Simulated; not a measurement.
# CH7BO2Si: a spread of methods and bases, part 2 of 2

Gaussian basis; the settings change from run to run.

### Step 6. wB97/def2-mTZVP

Set apart from the defaults: atoms shaken by 0.08 Å, a point charge of 0.50 e beside it, the search for lower states set to off.

in.yaml

```yaml
crystal:
  periodic: [false, false, false]
  atoms:
    - {symbol: O, position_ang: [-1.200355, 0.842323, 0.828424]}
    - {symbol: C, position_ang: [-1.373177, 0.365945, -0.471579]}
    - {symbol: O, position_ang: [-0.462805, 0.526079, -1.193830]}
    - {symbol: B, position_ang: [1.001123, 0.253724, -1.026889]}
    - {symbol: Si, position_ang: [1.485509, -0.744518, 0.639749]}
    - {symbol: H, position_ang: [-1.444239, 1.739712, 0.865279]}
    - {symbol: H, position_ang: [-1.400338, -0.775608, -0.209781]}
    - {symbol: H, position_ang: [-2.581974, 0.420845, -0.808302]}
    - {symbol: H, position_ang: [1.603520, 0.557405, -1.849106]}
    - {symbol: H, position_ang: [0.405818, -1.554609, 1.385517]}
    - {symbol: H, position_ang: [1.948593, 0.163232, 1.358497]}
    - {symbol: H, position_ang: [2.652650, -1.661292, 0.294566]}
basis:
  gaussian: {orbitals: def2-mTZVP, point_charges: [{charge: 0.50, position_ang: [6.088, 0.759, 0.717]}]}
hamiltonian: {xc: {name: wB97}}
scf: {lower_state_search: off}
```

Started as:

```console
$ dft run in.yaml --threads 4 --pin off --events-out ev --progress --plain --max-ram 10444MiB
```

Log, shortened:

```text
Functional definition: wB97
  name "wB97"
  cite "Chai & Head-Gordon, J. Chem. Phys. 128, 084106 (2008) doi:10.1063/1.2834918"
  cite "Becke, J. Chem. Phys. 107, 8554 (1997) doi:10.1063/1.475007"
[...]
  # The coefficients of nought are those of the uniform gas.
[...]
      + integral(e_c_pw_opposite_spin*poly(b97_u_opposite, 1, cos1, cos2, cos3, cos4))
[...]
1184 factors; their error is unknown
480 factors; integrals over basis functions are off by at most 1.5e-5 eV
[...]
mean field -13796.32716497 eV, -507.0056718262 hartree, gradient 7.7e-6 eV, S^2 0.000000; 0 other end points of the search recorded, 0 dependent functions left out
reference -13796.32715231 eV, -507.0056713610 hartree; 24, 24 occupied and 105, 105 virtual orbitals, 1184 factors
Total energy: -13796.32715231 eV, -507.0056713610 hartree
Checks for a lower state left out: stability, starts, cluster_reference, orbital_swaps, neighbouring_geometries, increment
```

Run time: 1.6 s. Hardware: 4 threads of Arm Neoverse V2, shared host.

### Step 7. LC-wPBE/6-31G*

in.yaml

```yaml
crystal:
  periodic: [false, false, false]
  atoms:
    - {symbol: O, position_ang: [-1.345025, 0.796669, 0.901621]}
    - {symbol: C, position_ang: [-1.533362, 0.164689, -0.315153]}
    - {symbol: O, position_ang: [-0.529557, 0.511812, -1.256921]}
    - {symbol: B, position_ang: [0.770090, 0.218503, -1.032412]}
    - {symbol: Si, position_ang: [1.498866, -0.731668, 0.612131]}
    - {symbol: H, position_ang: [-1.494631, 1.740659, 0.790378]}
    - {symbol: H, position_ang: [-1.502230, -0.908013, -0.115689]}
    - {symbol: H, position_ang: [-2.483308, 0.435146, -0.784190]}
    - {symbol: H, position_ang: [1.517898, 0.600650, -1.891251]}
    - {symbol: H, position_ang: [0.516680, -1.592153, 1.328876]}
    - {symbol: H, position_ang: [2.002997, 0.293897, 1.569596]}
    - {symbol: H, position_ang: [2.658685, -1.585391, 0.226913]}
basis:
  gaussian: {orbitals: "6-31G*"}
hamiltonian: {xc: {name: LC-wPBE}}
output: {forces: true}
```

Launched as before.

Log, shortened:

```text
Functional definition: LC-wPBE
  name "LC-wPBE"
  cite "Vydrov & Scuseria, J. Chem. Phys. 125, 234109 (2006) doi:10.1063/1.2409292"
  cite "Heyd & Scuseria, J. Chem. Phys. 120, 7274 (2004) doi:10.1063/1.1668634"
  cite "Ernzerhof & Perdew, J. Chem. Phys. 109, 3313 (1998) doi:10.1063/1.476928"
  cite "Perdew, Burke & Ernzerhof, Phys. Rev. Lett. 77, 3865 (1996) doi:10.1103/PhysRevLett.77.3865"
  parent pbe
[...]
1100 factors; their error is unknown
379 factors; integrals over basis functions are off by at most 1.4e-5 eV
[...]
mean field -13792.54049412 eV, -506.8665142393 hartree, gradient 3.2e-5 eV, S^2 0.000000; 0 other end points of the search recorded, 0 dependent functions left out
[...]
reference -13792.54049413 eV, -506.8665142395 hartree; 24, 24 occupied and 69, 69 virtual orbitals, 1100 factors
Total energy: -13792.54049413 eV, -506.8665142395 hartree
[...]
Atom 2 at    -0.529557     0.511812    -1.256921 Å, force    -0.119567     0.027821    -0.042130 eV/Å
Atom 3 at     0.770090     0.218503    -1.032412 Å, force     0.119270    -0.053810     0.069883 eV/Å
Atom 4 at     1.498866    -0.731668     0.612131 Å, force    -0.038190     0.064943     0.012143 eV/Å
Atom 5 at    -1.494631     1.740659     0.790378 Å, force    -0.020823     0.225586    -0.064222 eV/Å
Atom 6 at    -1.502230    -0.908013    -0.115689 Å, force    -0.015172    -0.014000    -0.001473 eV/Å
Atom 7 at    -2.483308     0.435146    -0.784190 Å, force    -0.054877     0.011352    -0.009775 eV/Å
Atom 8 at     1.517898     0.600650    -1.891251 Å, force    -0.015736     0.008432    -0.012662 eV/Å
Atom 9 at     0.516680    -1.592153     1.328876 Å, force     0.033352     0.008677    -0.016701 eV/Å
Atom 10 at     2.002997     0.293897     1.569596 Å, force    -0.005479    -0.044054    -0.017500 eV/Å
Atom 11 at     2.658685    -1.585391     0.226913 Å, force    -0.020562     0.008754     0.018058 eV/Å
Dipole moment:    -0.429634     0.204886    -0.086974 e Å
```

Wall time 1 s (4 threads of Arm Neoverse V2, shared host).

Largest force 0.279 eV/Å, dipole 2.32 D.

### Step 8. r2SCAN/aug-cc-pVDZ

Options: rVV10 dispersion.

in.yaml, as its differences from that of step 7:

```diff
@@ -16,4 +16,4 @@
 basis:
-  gaussian: {orbitals: "6-31G*"}
-hamiltonian: {xc: {name: LC-wPBE}}
+  gaussian: {orbitals: aug-cc-pVDZ}
+hamiltonian: {xc: {name: r2SCAN}, dispersion: rvv10}
 output: {forces: true}
```

Same command.

Log, shortened:

```text
Functional definition: r2SCAN+rVV10
  name "r2SCAN+rVV10"
  cite "Furness, Kaplan, Ning, Perdew & Sun, J. Phys. Chem. Lett. 11, 8208 (2020) doi:10.1021/acs.jpclett.0c02405"
  cite "Furness, Kaplan, Ning, Perdew & Sun, J. Phys. Chem. Lett. 11, 9248 (2020) doi:10.1021/acs.jpclett.0c03077"
  cite "Vydrov & Van Voorhis, J. Chem. Phys. 133, 244103 (2010) doi:10.1063/1.3521275"
  cite "Sabatini, Gorni & de Gironcoli, Phys. Rev. B 87, 041108(R) (2013) doi:10.1103/PhysRevB.87.041108"
  cite "Ning et al., Phys. Rev. B 106, 075422 (2022) doi:10.1103/PhysRevB.106.075422"
  parent "r2scan"
[...]
1554 factors; their error is unknown
[...]
mean field -13794.04793761 eV, -506.9219117658 hartree, gradient 5.4e-5 eV, S^2 0.000000; 0 other end points of the search recorded, 0 dependent functions left out
[...]
Atom 2 at    -0.529557     0.511812    -1.256921 Å, force    -0.067021     0.275214    -0.510656 eV/Å
Atom 3 at     0.770090     0.218503    -1.032412 Å, force     0.365378    -0.133409     0.174543 eV/Å
Atom 4 at     1.498866    -0.731668     0.612131 Å, force    -0.086434     0.021147    -0.118063 eV/Å
Atom 5 at    -1.494631     1.740659     0.790378 Å, force    -0.042700     0.247775    -0.048407 eV/Å
Atom 6 at    -1.502230    -0.908013    -0.115689 Å, force     0.018617    -0.243245     0.066675 eV/Å
Atom 7 at    -2.483308     0.435146    -0.784190 Å, force    -0.211854     0.076113    -0.113493 eV/Å
Atom 8 at     1.517898     0.600650    -1.891251 Å, force     0.092997     0.067068    -0.144201 eV/Å
Atom 9 at     0.516680    -1.592153     1.328876 Å, force    -0.128061    -0.098145     0.105411 eV/Å
Atom 10 at     2.002997     0.293897     1.569596 Å, force     0.061957     0.135774     0.128382 eV/Å
Atom 11 at     2.658685    -1.585391     0.226913 Å, force     0.154941    -0.101517    -0.045001 eV/Å
Dipole moment:    -0.389094     0.175183    -0.063011 e Å
```

Run time: 6.5 s. Hardware: 4 threads of Arm Neoverse V2, shared host.

Largest force 0.584 eV/Å, dipole 2.07 D.

### Step 9. PBEsol/def2-mTZVP

This run has D3(BJ) dispersion.

in.yaml, as its differences from that of step 8:

```diff
@@ -16,4 +16,3 @@
 basis:
-  gaussian: {orbitals: aug-cc-pVDZ}
-hamiltonian: {xc: {name: r2SCAN}, dispersion: rvv10}
-output: {forces: true}
+  gaussian: {orbitals: def2-mTZVP}
+hamiltonian: {xc: {name: PBEsol}, dispersion: d3bj}
```

Same command.

Log:

```text
Functional definition: PBEsol
  name "PBEsol"
  cite "Perdew et al., Phys. Rev. Lett. 100, 136406 (2008) doi:10.1103/PhysRevLett.100.136406"
  cite "Perdew, Burke & Ernzerhof, Phys. Rev. Lett. 77, 3865 (1996) doi:10.1103/PhysRevLett.77.3865"
  parent pbesol
  exchange = pbesol_x
  correlation = pbesol_c
1184 factors; their error is unknown
mean field evaluation 1: about -13745.7888 eV, gradient 6.3e1 eV
mean field evaluation 2: about -13722.6796 eV, gradient 1.3e2 eV
mean field evaluation 4: about -13753.1181 eV, gradient 1.1e1 eV
mean field evaluation 8: about -13753.3438 eV, gradient 2.4e-1 eV
mean field evaluation 16: about -13753.3055 eV, gradient 2.2e-4 eV
mean field -13753.30551580 eV, -505.4246553804 hartree, gradient 2.6e-5 eV, S^2 0.000000; 0 other end points of the search recorded, 0 dependent functions left out
reference -13753.30556374 eV, -505.4246571420 hartree; 24, 24 occupied and 105, 105 virtual orbitals, 1184 factors
Total energy: -13753.39954686 eV, -505.4281109579 hartree
```

It took 0.9 s on 4 threads of Arm Neoverse V2, shared host.

### Step 10. B3LYP/def2-SVP

Options: charge +1, multiplicity 2, restricted open-shell orbitals, D4 dispersion.

in.yaml, as its differences from that of step 9:

```diff
@@ -16,3 +16,6 @@
 basis:
-  gaussian: {orbitals: def2-mTZVP}
-hamiltonian: {xc: {name: PBEsol}, dispersion: d3bj}
+  gaussian: {orbitals: def2-SVP}
+total_charge: 1
+magnetization: {spin_polarized: false, initial_magnetization: 1}
+hamiltonian: {xc: {name: B3LYP}, dispersion: d4}
+output: {forces: true}
```

Same command.

Log, shortened:

```text
Functional definition: B3LYP
  name "B3LYP"
  cite "Stephens, Devlin, Chabalowski & Frisch, J. Phys. Chem. 98, 11623 (1994) doi:10.1021/j100096a001"
  cite "Becke, Phys. Rev. A 38, 3098 (1988) doi:10.1103/PhysRevA.38.3098"
  cite "Lee, Yang & Parr, Phys. Rev. B 37, 785 (1988) doi:10.1103/PhysRevB.37.785"
  cite "Vosko, Wilk & Nusair, Can. J. Phys. 58, 1200 (1980) doi:10.1139/p80-159"
[...]
1073 factors; integrals over basis functions are off by at most 1.6e-3 eV
[...]
mean field -13783.36592759 eV, -506.5293551379 hartree, gradient 3.1e-5 eV, S^2 0.750000; 4 other end points of the search recorded, 0 dependent functions left out
[...]
reference -13783.36618380 eV, -506.5293645534 hartree; 24, 23 occupied and 85, 86 virtual orbitals, 1073 factors
Total energy: -13783.68969532 eV, -506.5412533826 hartree
[...]
Atom 2 at    -0.529557     0.511812    -1.256921 Å, force     3.500133    -1.265035     1.098941 eV/Å
Atom 3 at     0.770090     0.218503    -1.032412 Å, force    -3.180145     1.801646    -2.423963 eV/Å
Atom 4 at     1.498866    -0.731668     0.612131 Å, force     1.509105    -1.287107     2.259615 eV/Å
Atom 5 at    -1.494631     1.740659     0.790378 Å, force    -0.268081     0.510888     0.248990 eV/Å
Atom 6 at    -1.502230    -0.908013    -0.115689 Å, force     0.008629    -0.331386    -0.213210 eV/Å
Atom 7 at    -2.483308     0.435146    -0.784190 Å, force    -0.239850    -0.003286    -0.199001 eV/Å
Atom 8 at     1.517898     0.600650    -1.891251 Å, force     1.020669    -0.130426     0.018958 eV/Å
Atom 9 at     0.516680    -1.592153     1.328876 Å, force    -0.511154     0.155822    -0.475716 eV/Å
Atom 10 at     2.002997     0.293897     1.569596 Å, force    -0.191571     0.452178    -0.375179 eV/Å
Atom 11 at     2.658685    -1.585391     0.226913 Å, force    -0.124184     0.165819    -0.505674 eV/Å
Dipole moment:     0.185638     0.061628    -0.277300 e Å
```

Wall time 3.8 s (4 threads of Arm Neoverse V2, shared host).

Largest force 4.386 eV/Å.

### Step 11. All runs side by side

```
              level  charge  multiplicity               geometry  functions  energy (eV)    time
  wPBEh/aug-pcseg-2       0             1  relaxed, point charge        395   -13803.242    21 s
       RPBE/cc-pVDZ       0             1                relaxed        109   -13798.536  0.95 s
 SVWN5/x2c-TZVPPall       0             1                relaxed        264   -13742.593    14 s
LC-wPBE/def2-mTZVPP       0             1                relaxed        148   -13795.561     6 s
    wB97/def2-mTZVP       0             1   shaken, point charge        129   -13796.327   1.6 s
     LC-wPBE/6-31G*       0             1                relaxed         93   -13792.540     1 s
 r2SCAN/aug-cc-pVDZ       0             1                relaxed        182   -13794.048   6.5 s
  PBEsol/def2-mTZVP       0             1                relaxed        129   -13753.400   0.9 s
     B3LYP/def2-SVP       1             2                relaxed        109   -13783.690   3.8 s
```

### Step 12. Outcome

This closing draws on all 2 parts.

| quantity | value |
| --- | --- |
| runs | 9 |
| quickest | PBEsol/def2-mTZVP, 0.9 s |
| slowest | wPBEh/aug-pcseg-2, 21 s |
| spread of total energies, same state and geometry | 55.9 eV |
| dipole, same state and geometry | 2.02 to 2.44 D |

**Reading.** Run time spans a factor of 23, from PBEsol/def2-mTZVP to wPBEh/aug-pcseg-2. The jobs differ in tasks and options as well as level. Total energies at one charge and spin differ by 56 eV between levels, so only differences within one level mean anything. Some of these runs are scalar-relativistic and others not, which shifts the totals of all-electron atoms past neon by eV; core potentials, where a basis has them, take the core out of the total altogether. At the PBE0-D4/def2-TZVP geometry and in the same state, runs without warnings or point charges leave forces up to 1.15 eV/Å (RPBE/cc-pVDZ). At that geometry and state the dipole changes by 21 % between the lowest and highest value.
